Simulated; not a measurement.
# Ge2H4 (singlet): correlated methods under varied settings at distance Ge1–Ge2 = 3.197 Å

What do other methods and options give for Ge2H4 (singlet) at this geometry, and how long do they take?

Computed with an electronic-structure code, Gaussian basis. Level: the settings change from run to run.

22 further runs of the same task are left out: 2 for a known fault of the program, 3 for a mislabelled method, 13 that didn't finish, 4 set aside as unsound or not needed.

**1. The geometry**

The geometry derives from a PBE0/def2-TZVP stationary point (not a proven minimum). One bond is set to the value named and the two fragments are kept rigid. No spin-orbit coupling is included. The filled d shell of Ge may be among the frozen orbitals whatever the setting's name suggests; the logs give the count.

6 atoms, charge 0, spin multiplicity 1.

Atoms are counted from 1 here; the program's logs count them from 0.

Bond lengths: Ge1–H3 1.539 Å, Ge1–H4 1.539 Å, Ge2–H5 1.539 Å, Ge2–H6 1.539 Å. Angles: H3–Ge1–H4 109.5°, H5–Ge2–H6 109.5°.

**2. CCSD/6-31G**

in.yaml

```yaml
crystal:
  periodic: [false, false, false]
  atoms:
    - {symbol: Ge, position_ang: [-0.068452, 0.000000, 1.597034]}
    - {symbol: Ge, position_ang: [0.068452, 0.000000, -1.597034]}
    - {symbol: H, position_ang: [0.455667, -1.257455, 2.313807]}
    - {symbol: H, position_ang: [0.455667, 1.257455, 2.313807]}
    - {symbol: H, position_ang: [-0.455667, -1.257455, -2.313807]}
    - {symbol: H, position_ang: [-0.455667, 1.257455, -2.313807]}
basis:
  gaussian: {orbitals: 6-31G}
magnetization: {spin_polarized: false}
hamiltonian: {xc: {name: B3LYP}, pseudopotentials: {relativity: none}}
correlation: {method: ccsd, electrons: all}
accuracy: high
```

Started as:

```console
$ dft run in.yaml --threads 1 --pin off --events-out ev --progress --plain --max-ram 2393MiB
```

What it wrote:

```text
Functional definition: B3LYP
  name "B3LYP"
  cite "Stephens, Devlin, Chabalowski & Frisch, J. Phys. Chem. 98, 11623 (1994) doi:10.1021/j100096a001"
  cite "Becke, Phys. Rev. A 38, 3098 (1988) doi:10.1103/PhysRevA.38.3098"
  cite "Lee, Yang & Parr, Phys. Rev. B 37, 785 (1988) doi:10.1103/PhysRevB.37.785"
  cite "Vosko, Wilk & Nusair, Can. J. Phys. 58, 1200 (1980) doi:10.1139/p80-159"
  parameter a0 = 0.2
  parameter ax = 0.72
  parameter ac = 0.81
  exchange = (1 - a0 - ax)*slater_x + ax*b88_x + a0*exact_x
  correlation = (1 - ac)*vwn_rpa_c + ac*lyp_c
1142 factors; integrals over basis functions are off by at most 3.7e-9 eV
mean field evaluation 1: about -113081.5221 eV, gradient 1.3e1 eV
mean field evaluation 2: about -113081.5854 eV, gradient 1.3e1 eV
mean field evaluation 4: about -113081.9610 eV, gradient 1.7e0 eV
mean field evaluation 8: about -113081.9654 eV, gradient 2.4e-2 eV
mean field evaluation 16: about -113081.9654 eV, gradient 4.8e-6 eV
mean field -113081.96537991 eV, -4155.6855780026 hartree, gradient 1.5e-8 eV, S^2 0.000000; 0 other end points of the search recorded, 0 dependent functions left out; unrestricted orbitals would lower it
mean field evaluation 32: about -112988.5734 eV, gradient 1.7e0 eV
unrestricted determinant -112988.80713822 eV, -4152.2620757654 hartree, S^2 0.7806
reference -112987.72013711 eV, -4152.2221292114 hartree; 34, 34 occupied and 32, 32 virtual orbitals, 1142 factors
second order -14.83642954 eV of doubles, -0.59308604 eV of singles
cycle   1  -14.11029192 eV  change     1.3e0 eV  update   1.1e-1
cycle   2  -14.71844315 eV  change   -6.1e-1 eV  update   4.6e-2
cycle   3  -14.84911737 eV  change   -1.3e-1 eV  update   2.9e-2
cycle   4  -14.79518261 eV  change    5.4e-2 eV  update   1.5e-2
cycle   5  -14.82558236 eV  change   -3.0e-2 eV  update   8.9e-3
cycle   6  -14.82316961 eV  change    2.4e-3 eV  update   4.3e-3
cycle   7  -14.81693878 eV  change    6.2e-3 eV  update   1.7e-3
cycle   8  -14.81889187 eV  change   -2.0e-3 eV  update   7.1e-4
cycle   9  -14.81921724 eV  change   -3.3e-4 eV  update   2.6e-4
cycle  10  -14.81875700 eV  change    4.6e-4 eV  update   1.2e-4
cycle  11  -14.81894315 eV  change   -1.9e-4 eV  update   5.4e-5
cycle  12  -14.81891063 eV  change    3.3e-5 eV  update   2.4e-5
cycle  13  -14.81888252 eV  change    2.8e-5 eV  update   7.8e-6
cycle  14  -14.81889710 eV  change   -1.5e-5 eV  update   3.4e-6
cycle  15  -14.81888997 eV  change    7.1e-6 eV  update   1.3e-6
cycle  16  -14.81888913 eV  change    8.4e-7 eV  update   3.7e-7
cycle  17  -14.81888958 eV  change   -4.4e-7 eV  update   1.4e-7
cycle  18  -14.81888963 eV  change   -5.6e-8 eV  update   6.1e-8
cycle  19  -14.81888969 eV  change   -6.2e-8 eV  update   4.3e-8
cycle  20  -14.81888927 eV  change    4.2e-7 eV  update   2.6e-7
cycle  21  -14.81888904 eV  change    2.4e-7 eV  update   1.2e-7
cycle  22  -14.81888901 eV  change    2.9e-8 eV  update   7.6e-8
cycle  23  -14.81888894 eV  change    6.7e-8 eV  update   4.4e-8
cycle  24  -14.81888896 eV  change   -2.0e-8 eV  update   2.4e-8
cycle  25  -14.81888896 eV  change   -3.7e-9 eV  update   1.1e-8
cycle  26  -14.81888896 eV  change    3.9e-9 eV  update   5.1e-9
Total energy: -113002.53902607 eV, -4152.7667133361 hartree
```

It took 18 s on 1 thread of Arm Neoverse V1, shared host.

From the report: correlation -14.8189 eV; T1 0.011; largest double amplitude 0.26. The orbitals are Kohn-Sham ones, so correlation energy and T1 don't compare with those on Hartree-Fock orbitals.

**3. MRCISD+Q(relaxed)(12,8)/STO-3G**

in.yaml: that of step 2 with these lines changed.

```diff
@@ -10,6 +10,3 @@
 basis:
-  gaussian: {orbitals: 6-31G}
-magnetization: {spin_polarized: false}
-hamiltonian: {xc: {name: B3LYP}, pseudopotentials: {relativity: none}}
-correlation: {method: ccsd, electrons: all}
-accuracy: high
+  gaussian: {orbitals: STO-3G}
+correlation: {method: fic_mrcisd_q_relaxed, electrons: outside_noble_gas, active_space: {window: {electrons: 12, orbitals: 8}}}
```

Same command.

What it wrote:

```text
Functional definition: HF
  name "HF"
  cite "Fock, Z. Phys. 61, 126 (1930) doi:10.1007/BF01340294"
  parent pbe
  exchange = exact_x
  correlation = 0
405 factors; integrals over basis functions are off by at most 2.6e-5 eV
mean field evaluation 1: about -111720.0107 eV, gradient 7.0e0 eV
mean field evaluation 2: about -111720.0157 eV, gradient 7.0e0 eV
mean field evaluation 4: about -111720.4993 eV, gradient 4.9e-1 eV
mean field evaluation 8: about -111720.5042 eV, gradient 2.3e-6 eV
mean field -111720.50422992 eV, -4105.6528035721 hartree, gradient 5.7e-6 eV, S^2 0.000000; 0 other end points of the search recorded, 0 dependent functions left out; unrestricted orbitals would lower it
reference -111720.50422992 eV, -4105.6528035721 hartree; 34, 34 occupied and 6, 6 virtual orbitals, 405 factors
state -111721.94769109 eV, -4105.7058497915 hartree
contracted CI cycle   1: correlation 0.00000000 eV, 0.0000000000 hartree, residual 7.97e0 eV
contracted CI cycle   2: correlation -1.82713486 eV, -0.0671459675 hartree, residual 1.52e0 eV
contracted CI cycle   3: correlation -1.89258032 eV, -0.0695510440 hartree, residual 3.20e-1 eV
contracted CI cycle   4: correlation -1.89519902 eV, -0.0696472795 hartree, residual 1.77e-1 eV
contracted CI cycle   5: correlation -1.89618679 eV, -0.0696835793 hartree, residual 5.60e-2 eV
contracted CI cycle   6: correlation -1.89630003 eV, -0.0696877408 hartree, residual 2.62e-2 eV
contracted CI cycle   7: correlation -1.89632375 eV, -0.0696886123 hartree, residual 1.22e-2 eV
contracted CI cycle   8: correlation -1.89632871 eV, -0.0696887949 hartree, residual 5.03e-3 eV
contracted CI cycle   9: correlation -1.89632962 eV, -0.0696888281 hartree, residual 2.23e-3 eV
contracted CI cycle  10: correlation -1.89632977 eV, -0.0696888337 hartree, residual 9.73e-4 eV
state -111721.94769109 eV, -4105.7058497915 hartree; corrected -111723.95651444 eV, -4105.7796726881 hartree
Total energy: -111723.95651444 eV, -4105.7796726881 hartree
```

Wall time 1.8 s (1 thread of Arm Neoverse V1, shared host).

From the report: 208 determinants; active occupations 2.00, 2.00, 2.00, 2.00, 1.90, 1.53, 0.46, 0.11.

**4. CISD/cc-pVDZ**

in.yaml: that of step 3 with these lines changed.

```diff
@@ -10,3 +10,5 @@
 basis:
-  gaussian: {orbitals: STO-3G}
-correlation: {method: fic_mrcisd_q_relaxed, electrons: outside_noble_gas, active_space: {window: {electrons: 12, orbitals: 8}}}
+  gaussian: {orbitals: cc-pVDZ}
+correlation: {active_space: {ras: {orbitals: [6, 0, 40], electrons: 12, max_holes: 2, max_particles: 2}, fixed_orbitals: true}}
+scf: {lower_state_search: off}
+output: {forces: true}
```

Launched as before.

What it wrote:

```text
Functional definition: HF
  name "HF"
  cite "Fock, Z. Phys. 61, 126 (1930) doi:10.1007/BF01340294"
  parent pbe
  exchange = exact_x
  correlation = 0
these checks for a lower state are left out or cut short: starts, cluster_reference, orbital_swaps, neighbouring_geometries, increment
826 factors; integrals over basis functions are off by at most 1.0e-3 eV
mean field evaluation 1: about -113004.8338 eV, gradient 1.0e1 eV
mean field evaluation 2: about -113004.8371 eV, gradient 1.0e1 eV
mean field evaluation 4: about -113005.6912 eV, gradient 9.9e-1 eV
mean field evaluation 8: about -113005.7134 eV, gradient 8.6e-4 eV
mean field -113005.71340370 eV, -4152.8833695622 hartree, gradient 2.2e-6 eV, S^2 0.000000; 0 other end points of the search recorded, 0 dependent functions left out
reference -113005.71340370 eV, -4152.8833695622 hartree; 34, 34 occupied and 40, 40 virtual orbitals, 826 factors
state -113011.20495998 eV, -4153.0851805333 hartree
the calculation of the forces begins
Total energy: -113011.20495998 eV, -4153.0851805333 hartree
Atom 0 at    -0.068452     0.000000     1.597034 Å, force    -1.831474    -0.000000    -2.024679 eV/Å
Atom 1 at     0.068452     0.000000    -1.597034 Å, force     1.831475     0.000000     2.024678 eV/Å
Atom 2 at     0.455667    -1.257455     2.313807 Å, force     0.723644    -0.144107     0.312977 eV/Å
Atom 3 at     0.455667     1.257455     2.313807 Å, force     0.723644     0.144107     0.312977 eV/Å
Atom 4 at    -0.455667    -1.257455    -2.313807 Å, force    -0.723644    -0.144107    -0.312977 eV/Å
Atom 5 at    -0.455667     1.257455    -2.313807 Å, force    -0.723644     0.144107    -0.312977 eV/Å
Dipole moment:    -0.000000     0.000000     0.000000 e Å
Checks for a lower state left out: starts, cluster_reference, orbital_swaps, neighbouring_geometries, increment
```

It took 5.5 s on 1 thread of Arm Neoverse V1, shared host.

From the report: 20,497 determinants.

**5. CCSD(T) on UHF/cc-pVDZ**

in.yaml: that of step 4 with these lines changed.

```diff
@@ -10,5 +10,5 @@
 basis:
-  gaussian: {orbitals: cc-pVDZ}
-correlation: {active_space: {ras: {orbitals: [6, 0, 40], electrons: 12, max_holes: 2, max_particles: 2}, fixed_orbitals: true}}
-scf: {lower_state_search: off}
-output: {forces: true}
+  gaussian: {orbitals: cc-pVDZ, fitting: {mean_field: def2-universal-jkfit}}
+magnetization: {spin_polarized: true, initial_magnetization: 0}
+correlation: {method: ccsd_t, electrons: outside_noble_gas}
+scf: {omitted_lower_state_checks: [cluster_reference]}
```

Same command.

What it wrote:

```text
Functional definition: HF
  name "HF"
  cite "Fock, Z. Phys. 61, 126 (1930) doi:10.1007/BF01340294"
  parent pbe
  exchange = exact_x
  correlation = 0
these checks for a lower state are left out or cut short: cluster_reference
604 factors; integrals over basis functions are off by at most 3.7e-1 eV
mean field evaluation 1: about -113004.8368 eV, gradient 7.2e0 eV
mean field evaluation 2: about -113005.5674 eV, gradient 2.3e0 eV
mean field evaluation 4: about -113005.7056 eV, gradient 3.3e-1 eV
mean field evaluation 8: about -113005.8256 eV, gradient 7.8e-1 eV
mean field evaluation 16: about -113005.8363 eV, gradient 9.0e-1 eV
mean field evaluation 32: about -113005.4585 eV, gradient 6.2e0 eV
mean field -113006.12786934 eV, -4152.8986008938 hartree, gradient 2.8e-6 eV, S^2 0.850578; 5 other end points of the search recorded, 0 dependent functions left out
28 core orbitals not correlated: weight in the atoms' cores, before any rotation towards them, 0.999 or more for the frozen orbitals, at most 0.000 for the correlated occupied ones
reference -113006.12786934 eV, -4152.8986008938 hartree; 6, 6 occupied and 40, 40 virtual orbitals, 604 factors
second order -4.35069509 eV of doubles, -0.00000000 eV of singles
cycle   1  -5.22548992 eV  change   -8.7e-1 eV  update   8.7e-2
cycle   2  -5.61895379 eV  change   -3.9e-1 eV  update   4.4e-2
cycle   3  -5.66759976 eV  change   -4.9e-2 eV  update   2.6e-2
cycle   4  -5.68691233 eV  change   -1.9e-2 eV  update   1.8e-2
cycle   5  -5.70346182 eV  change   -1.7e-2 eV  update   1.1e-2
cycle   6  -5.71034234 eV  change   -6.9e-3 eV  update   7.0e-3
cycle   7  -5.71602589 eV  change   -5.7e-3 eV  update   5.5e-3
cycle   8  -5.72406039 eV  change   -8.0e-3 eV  update   4.2e-3
cycle   9  -5.72519739 eV  change   -1.1e-3 eV  update   2.3e-3
cycle  10  -5.72689280 eV  change   -1.7e-3 eV  update   1.3e-3
cycle  11  -5.72757509 eV  change   -6.8e-4 eV  update   6.9e-4
cycle  12  -5.72767079 eV  change   -9.6e-5 eV  update   3.9e-4
cycle  13  -5.72744804 eV  change    2.2e-4 eV  update   2.2e-4
cycle  14  -5.72728045 eV  change    1.7e-4 eV  update   1.1e-4
cycle  15  -5.72734322 eV  change   -6.3e-5 eV  update   5.7e-5
cycle  16  -5.72739212 eV  change   -4.9e-5 eV  update   2.7e-5
cycle  17  -5.72741319 eV  change   -2.1e-5 eV  update   1.1e-5
cycle  18  -5.72741176 eV  change    1.4e-6 eV  update   5.2e-6
perturbative correction -0.19341529 eV, -0.0071078808 hartree
Total energy: -113012.04869639 eV, -4153.1161872746 hartree
Checks for a lower state left out: cluster_reference
```

It took 6.5 s on 1 thread of Arm Neoverse V1, shared host.

From the report: ⟨S²⟩ of the determinant 0.851 (pure singlet: 0.00); correlation -5.9208 eV; T1 0.051; largest double amplitude 0.14. The determinant is far from a pure spin state, so its energy mixes those of several spin states (harmless only where they are near-degenerate, as at dissociation).

**6. HF/cc-pVDZ**

in.yaml: that of step 5 with these lines changed.

```diff
@@ -10,5 +10,6 @@
 basis:
-  gaussian: {orbitals: cc-pVDZ, fitting: {mean_field: def2-universal-jkfit}}
-magnetization: {spin_polarized: true, initial_magnetization: 0}
-correlation: {method: ccsd_t, electrons: outside_noble_gas}
-scf: {omitted_lower_state_checks: [cluster_reference]}
+  gaussian: {orbitals: cc-pVDZ}
+magnetization: {spin_polarized: false}
+hamiltonian: {xc: hf}
+scf: {lower_state_search: off}
+output: {orbitals: {seedname: orbitals}}
```

The command is unchanged.

What it wrote:

```text
Functional definition: HF
  name "HF"
  cite "Fock, Z. Phys. 61, 126 (1930) doi:10.1007/BF01340294"
  parent pbe
  exchange = exact_x
  correlation = 0
these checks for a lower state are left out or cut short: stability, starts, cluster_reference, orbital_swaps, neighbouring_geometries, increment
826 factors; integrals over basis functions are off by at most 1.0e-3 eV
mean field evaluation 1: about -113004.8338 eV, gradient 1.0e1 eV
mean field evaluation 2: about -113004.8371 eV, gradient 1.0e1 eV
mean field evaluation 4: about -113005.6912 eV, gradient 9.9e-1 eV
mean field evaluation 8: about -113005.7134 eV, gradient 8.6e-4 eV
mean field -113005.71340370 eV, -4152.8833695622 hartree, gradient 2.2e-6 eV, S^2 0.000000; 0 other end points of the search recorded, 0 dependent functions left out
reference -113005.71340370 eV, -4152.8833695622 hartree; 34, 34 occupied and 40, 40 virtual orbitals, 826 factors
Total energy: -113005.71340370 eV, -4152.8833695622 hartree
Checks for a lower state left out: stability, starts, cluster_reference, orbital_swaps, neighbouring_geometries, increment
```

It took 1.2 s on 1 thread of Arm Neoverse V1, shared host.

**7. HF/cc-pVDZ**

in.yaml: that of step 6 with these lines changed.

```diff
@@ -10,6 +10,5 @@
 basis:
-  gaussian: {orbitals: cc-pVDZ}
-magnetization: {spin_polarized: false}
+  gaussian: {orbitals: cc-pVDZ, point_charges: [{charge: -1.00, position_ang: [4.000, -0.939, 0.527]}]}
+magnetization: {spin_polarized: true, initial_magnetization: 0}
 hamiltonian: {xc: hf}
-scf: {lower_state_search: off}
-output: {orbitals: {seedname: orbitals}}
+output: {forces: true, orbitals: {seedname: orbitals}}
```

Same command.

What it wrote:

```text
Functional definition: HF
  name "HF"
  cite "Fock, Z. Phys. 61, 126 (1930) doi:10.1007/BF01340294"
  parent pbe
  exchange = exact_x
  correlation = 0
826 factors; integrals over basis functions are off by at most 9.2e-4 eV
mean field evaluation 1: about -113004.8924 eV, gradient 7.3e0 eV
mean field evaluation 2: about -113004.8960 eV, gradient 7.3e0 eV
mean field evaluation 4: about -113005.7641 eV, gradient 7.6e-1 eV
mean field evaluation 8: about -113005.7882 eV, gradient 6.4e-3 eV
mean field evaluation 16: about -113006.2378 eV, gradient 4.4e-4 eV
mean field evaluation 32: about -113003.8749 eV, gradient 2.0e0 eV
mean field evaluation 64: about -113005.7882 eV, gradient 7.2e-3 eV
mean field -113006.23778677 eV, -4152.9026402848 hartree, gradient 1.5e-5 eV, S^2 0.879964; 4 other end points of the search recorded, 0 dependent functions left out
the calculation of the forces begins
reference -113006.23778677 eV, -4152.9026402848 hartree; 34, 34 occupied and 40, 40 virtual orbitals, 826 factors
Total energy: -113006.23778677 eV, -4152.9026402848 hartree
Atom 0 at    -0.068452     0.000000     1.597034 Å, force    -1.034456    -0.155825    -1.491942 eV/Å
Atom 1 at     0.068452     0.000000    -1.597034 Å, force     1.543531    -0.021690     1.787688 eV/Å
Atom 2 at     0.455667    -1.257455     2.313807 Å, force     0.381581     0.008046     0.057617 eV/Å
Atom 3 at     0.455667     1.257455     2.313807 Å, force     0.452224     0.097341     0.076933 eV/Å
Atom 4 at    -0.455667    -1.257455    -2.313807 Å, force    -0.590283    -0.115570    -0.201257 eV/Å
Atom 5 at    -0.455667     1.257455    -2.313807 Å, force    -0.640091     0.163571    -0.255480 eV/Å
Dipole moment:     0.263551    -0.089169     0.098812 e Å
```

Wall time 7 s (1 thread of Arm Neoverse V1, shared host).

From the report: ⟨S²⟩ of the determinant 0.880 (pure singlet: 0.00). The determinant is far from a pure spin state, so its energy mixes those of several spin states (harmless only where they are near-degenerate, as at dissociation).

**8. CCSD(T) on RHF/STO-3G**

in.yaml: that of step 7 with these lines changed.

```diff
@@ -10,5 +10,6 @@
 basis:
-  gaussian: {orbitals: cc-pVDZ, point_charges: [{charge: -1.00, position_ang: [4.000, -0.939, 0.527]}]}
-magnetization: {spin_polarized: true, initial_magnetization: 0}
-hamiltonian: {xc: hf}
-output: {forces: true, orbitals: {seedname: orbitals}}
+  gaussian: {orbitals: STO-3G}
+magnetization: {spin_polarized: false}
+correlation: {method: ccsd_t, electrons: outside_noble_gas}
+accuracy: high
+scf: {omitted_lower_state_checks: [cluster_reference]}
```

Same command.

What it wrote:

```text
Functional definition: HF
  name "HF"
  cite "Fock, Z. Phys. 61, 126 (1930) doi:10.1007/BF01340294"
  parent pbe
  exchange = exact_x
  correlation = 0
these checks for a lower state are left out or cut short: cluster_reference
531 factors; integrals over basis functions are off by at most 1.6e-8 eV
mean field evaluation 1: about -111719.9905 eV, gradient 7.1e0 eV
mean field evaluation 2: about -111720.0154 eV, gradient 7.0e0 eV
mean field evaluation 4: about -111720.5001 eV, gradient 5.0e-1 eV
mean field evaluation 8: about -111720.5043 eV, gradient 5.0e-6 eV
mean field -111720.50434993 eV, -4105.6528079823 hartree, gradient 2.5e-8 eV, S^2 0.000000; 0 other end points of the search recorded, 0 dependent functions left out; unrestricted orbitals would lower it
28 core orbitals not correlated, not the lowest: weight in the atoms' cores, before any rotation towards them, 0.617 or more for the frozen orbitals, at most 0.477 for the correlated occupied ones
reference -111720.50434993 eV, -4105.6528079823 hartree; 6, 6 occupied and 6, 6 virtual orbitals, 531 factors
second order -1.78301717 eV of doubles, -0.00000000 eV of singles
cycle   1  -2.36981199 eV  change   -5.9e-1 eV  update   9.9e-2
cycle   2  -2.82744538 eV  change   -4.6e-1 eV  update   6.4e-2
cycle   3  -2.93799945 eV  change   -1.1e-1 eV  update   4.6e-2
cycle   4  -3.11235111 eV  change   -1.7e-1 eV  update   3.7e-2
cycle   5  -3.16597719 eV  change   -5.4e-2 eV  update   1.6e-2
cycle   6  -3.17367889 eV  change   -7.7e-3 eV  update   5.6e-3
cycle   7  -3.17517724 eV  change   -1.5e-3 eV  update   1.6e-3
cycle   8  -3.17498530 eV  change    1.9e-4 eV  update   7.4e-4
cycle   9  -3.17457124 eV  change    4.1e-4 eV  update   2.3e-4
cycle  10  -3.17477699 eV  change   -2.1e-4 eV  update   9.0e-5
cycle  11  -3.17478710 eV  change   -1.0e-5 eV  update   3.2e-5
cycle  12  -3.17480555 eV  change   -1.8e-5 eV  update   1.6e-5
cycle  13  -3.17480878 eV  change   -3.2e-6 eV  update   6.3e-6
cycle  14  -3.17482009 eV  change   -1.1e-5 eV  update   3.2e-6
cycle  15  -3.17481978 eV  change    3.2e-7 eV  update   5.6e-7
cycle  16  -3.17481986 eV  change   -8.7e-8 eV  update   2.1e-7
cycle  17  -3.17481964 eV  change    2.2e-7 eV  update   1.0e-7
cycle  18  -3.17481965 eV  change   -1.0e-8 eV  update   7.3e-8
cycle  19  -3.17481963 eV  change    2.8e-8 eV  update   4.0e-8
cycle  20  -3.17481965 eV  change   -2.5e-8 eV  update   2.9e-7
cycle  21  -3.17482020 eV  change   -5.4e-7 eV  update   1.8e-7
cycle  22  -3.17482047 eV  change   -2.7e-7 eV  update   8.3e-8
cycle  23  -3.17482059 eV  change   -1.2e-7 eV  update   4.0e-8
cycle  24  -3.17482059 eV  change   -3.7e-9 eV  update   2.7e-8
cycle  25  -3.17482058 eV  change    1.1e-8 eV  update   1.0e-8
cycle  26  -3.17482058 eV  change   5.5e-10 eV  update   4.8e-9
cycle  27  -3.17482058 eV  change   -1.1e-9 eV  update   2.1e-9
cycle  28  -3.17482058 eV  change  -6.7e-10 eV  update  8.5e-10
cycle  29  -3.17482058 eV  change  -3.2e-10 eV  update  2.9e-10
perturbative correction -0.11978875 eV, -0.0044021555 hartree
Total energy: -111723.79895927 eV, -4105.7738826422 hartree
Checks for a lower state left out: cluster_reference
```

Run time: 0.6 s. Hardware: 1 thread of Arm Neoverse V1, shared host.

From the report: correlation -3.2946 eV; T1 0.065; largest double amplitude 0.45.

(Part 1 of 2 ends here.)
